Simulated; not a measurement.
# TiSi: energy against the total moment, part 4 of 4

Aim: map the energy of TiSi against its total spin moment, held by a constraint, beside free and non-magnetic runs and runs in a field. Methods of the runs shown: PAW.

DFT r²SCAN; a Materials Project cell. The steps go on from the part before.

## 11. Field of 300 T on the spins, PAW

Contents of input.yaml:

```yaml
crystal:
  lattice:
    - [1.816178, -2.117624, 0.0]
    - [1.816178, 2.117624, 0.0]
    - [0.0, 0.0, 3.803934]
  atoms:
    - { symbol: Ti, position: [0.5, 0.5, 0.0], spin: 0.05 }
    - { symbol: Si, position: [0.0, 0.0, 0.5] }
magnetization:
  spin_polarized: true
  magnetic_field: 300
kpoints:
  mp_grid: { grid: [14, 14, 10] }
scf:
  occupations: { method: fermi_dirac, width: 0.05 }
  convergence: { dr2_threshold: 1.0e-10 }
  lower_state_search: "off"
hamiltonian:
  xc: r2scan
  pseudopotentials: { kind: paw }
output:
  forces: true
  stress: true
  eigenvalues: true
  write_density: true
  write_potential: true
  elf: true
  volumetric_format: npy
```

Started as:

```sh
dft run input.yaml --threads 1 --pin off --max-ram 3072MiB --backend cpu --events-out ev --progress --plain --runs-dir out
```

Log, cut to the lines that bear on the results:

```text
[...]
Pseudopotentials: kind: paw
Pseudopotential: Ti, paw, valence charge 12, recommended cutoff 500 eV (meta_gga)
Pseudopotential: Si, paw, valence charge 4, recommended cutoff 500 eV (meta_gga)
Functional definition: r2SCAN
[...]
Crystal: 2 atoms, lattice volume = 29.260 Å³
Basis set: ecut = 500 eV, 741 PW (Γ), exchange–correlation on 96×96×120 points (64 copies of the dense FFT grid, shifted against one another)
[...]
  atom   2  Si    -0.00000000     0.00000000     0.00000000
[...]
--- Stress (GPa, compression-positive) ---
       -1.451990       0.000000       0.000000
        0.000000      -2.263300       0.000000
        0.000000       0.000000      -1.748417
  P = ⅓ Tr σ = -1.8212 GPa (-18.212 kbar)
--- Band table (eV; the first three rows and the last of 684) ---
  k-point 0 ↑: bands = ["-45.6930", "-21.0616", "-20.6131", "-20.5174", "0.9365", "10.8482", "11.4843", "12.0982", "15.1933", "15.9741", "16.6259", "18.8667", "19.7508"]
[...]
```

Wall time 37 s (1 thread of Intel Xeon Platinum 8559C (Emerald Rapids), shared host); peak memory 0.67 GiB.

Read from it: total moment 0.03 μB; site moments Ti1 0.02, Si2 0.00 μB; pressure -1.82 GPa; no gap.

The fields are shown in the conventional cell of this run's space group, carried over from its grid by interpolation.

Density in a lattice plane of the grid's cell (edges 3.63 and 3.80 Å, at 0.000 of the third edge), which holds Ti and Si.

Ten even steps from ' ' (0.03 e/Å³) to '@' (10.19 e/Å³):
```
              ::==##%%@@%%##==::            
              ..--++**##**++--..            
                ..::------::..              
                    ......                  
                                            
                                            
                                            
                                            
                                            
                                            
                                            
                                            
                                            
                                            
                                            
                    ......                  
                ..::------::..              
              ..--++**##**++--..            
              ::==##%%@@%%##==::            
              ::++##@@@@@@##++::            
```
Columns run along the first of these edges and rows up along the second, over one cell in 22 and 20 even steps from the bottom left corner. Atoms in the plane (fractional): Ti at (0.50, 0.00), Si at (0.00, 0.50).

ELF in the same plane.

Values, 12 rows by 12 columns:
```
0.50 0.39 0.14 0.13 0.52 0.54 0.34 0.54 0.52 0.13 0.14 0.39
0.73 0.66 0.40 0.15 0.27 0.55 0.63 0.55 0.27 0.15 0.40 0.66
0.83 0.81 0.71 0.40 0.13 0.13 0.18 0.13 0.13 0.40 0.71 0.81
0.61 0.66 0.73 0.65 0.41 0.20 0.13 0.20 0.41 0.65 0.73 0.66
0.34 0.35 0.57 0.70 0.59 0.38 0.28 0.38 0.59 0.70 0.57 0.35
0.64 0.33 0.45 0.68 0.63 0.44 0.35 0.44 0.63 0.68 0.45 0.33
0.34 0.35 0.57 0.70 0.59 0.38 0.28 0.38 0.59 0.70 0.57 0.35
0.61 0.66 0.73 0.65 0.41 0.20 0.13 0.20 0.41 0.65 0.73 0.66
0.83 0.81 0.71 0.40 0.13 0.13 0.18 0.13 0.13 0.40 0.71 0.81
0.73 0.66 0.40 0.15 0.27 0.55 0.63 0.55 0.27 0.15 0.40 0.66
0.50 0.39 0.14 0.13 0.52 0.54 0.34 0.54 0.52 0.13 0.14 0.39
0.37 0.26 0.07 0.17 0.56 0.28 0.00 0.28 0.56 0.17 0.07 0.26
```
Columns run along the first of these edges and rows up along the second, over one cell in 12 and 12 even steps from the bottom left corner. Atoms in the plane (fractional): Ti at (0.50, 0.00), Si at (0.00, 0.50).

Both are smooth fields of the valence electrons: close to the nuclei they are not physical.

The highest ELF values outside the cores: 0.83 beside Si, off the lines to its neighbours, 1.0 Å from Si.

## 12. Field of 600 T on the spins, PAW

input.yaml: that of step 11 with these lines changed.

```diff
@@ -10,3 +10,3 @@
   spin_polarized: true
-  magnetic_field: 300
+  magnetic_field: 600
 kpoints:
@@ -24,5 +24 @@
   eigenvalues: true
-  write_density: true
-  write_potential: true
-  elf: true
-  volumetric_format: npy
```

Started as:

```sh
dft run input.yaml --threads 1 --pin off --max-ram 3072MiB --backend cpu --events-out ev --progress --plain --runs-dir out
```

Log, cut to the lines that bear on the results:

```text
[...]
[... 4 set-up lines as earlier in the session ...]
[...]
Crystal: 2 atoms, lattice volume = 29.260 Å³
Basis set: ecut = 500 eV, 741 PW (Γ), exchange–correlation on 96×96×120 points (64 copies of the dense FFT grid, shifted against one another)
[...]
  atom   2  Si     0.00000000     0.00000000     0.00000000
[...]
--- Stress (GPa, compression-positive) ---
       -1.465016       0.000000       0.000000
        0.000000      -2.278842       0.000000
        0.000000       0.000000      -1.713586
  P = ⅓ Tr σ = -1.8191 GPa (-18.191 kbar)
--- Band table (eV; the first three rows and the last of 684) ---
  k-point 0 ↑: bands = ["-45.7211", "-21.0895", "-20.6405", "-20.5466", "0.9153", "10.8227", "11.4606", "12.0656", "15.1677", "15.9412", "16.6010", "18.8464", "19.7287"]
[...]
```

Run time: 30 s. Hardware: 1 thread of Intel Xeon Platinum 8559C (Emerald Rapids), shared host; peak memory 0.69 GiB.

Result: total moment 0.06 μB; site moments Ti1 0.03, Si2 0.00 μB; pressure -1.82 GPa; no gap.

## 13. Side by side

The reference is each method's run without spin polarisation. Energies of runs in a field hold the field's term.

```
                              run  method  energy from the method's reference (meV/atom)  total moment (μB)  largest site moment (μB)  cycles   time
free moments from the typed start     PAW                                            0.0               0.00                      0.00      19   80 s
             no spin polarisation     PAW                                            0.0                  –                         –       7   11 s
        total moment held at 0 μB     PAW                                            0.0               0.00                      0.00       8  9.2 s
      total moment held at 0.2 μB     PAW                                            5.7               0.20                      0.13      12   27 s
      total moment held at 0.4 μB     PAW                                           20.5               0.40                      0.26      11   24 s
      total moment held at 0.6 μB     PAW                                           43.0               0.60                      0.40      10   29 s
      total moment held at 0.9 μB     PAW                                           89.5               0.90                      0.62      11   24 s
      total moment held at 1.2 μB     PAW                                          143.8               1.20                      0.84      11   31 s
      total moment held at 1.6 μB     PAW                                          227.7               1.60                      1.11      10   23 s
      field of 300 T on the spins     PAW                                           -0.1               0.03                      0.02      17   37 s
      field of 600 T on the spins     PAW                                           -0.5               0.06                      0.03      17   30 s
```

## 14. Summary of results

This closing draws on all 4 parts.

```
               quantity          value
      free moment (PAW)   0.00 μB/cell
gain by magnetism (PAW)   0.0 meV/atom
  moment in 300 T (PAW)  0.027 μB/cell
```

What this shows: By PAW the moments die away or gain nothing: the crystal is non-magnetic at this level. Among the values held (PAW) the energy is lowest at 0.00 μB (-0.0 meV/atom) and highest at 1.60 μB (+227.7). A field of 300 T moves the moment from 0.000 to 0.027 μB a cell, 0.091 μB per 1000 T if taken as linear, which it needn't be. Spin fluctuations and temperature are left out. The magnetic state is the one reached from the start moments in this cell; it needn't be the ground state. The k mesh (14×14×10) wasn't tested for convergence.
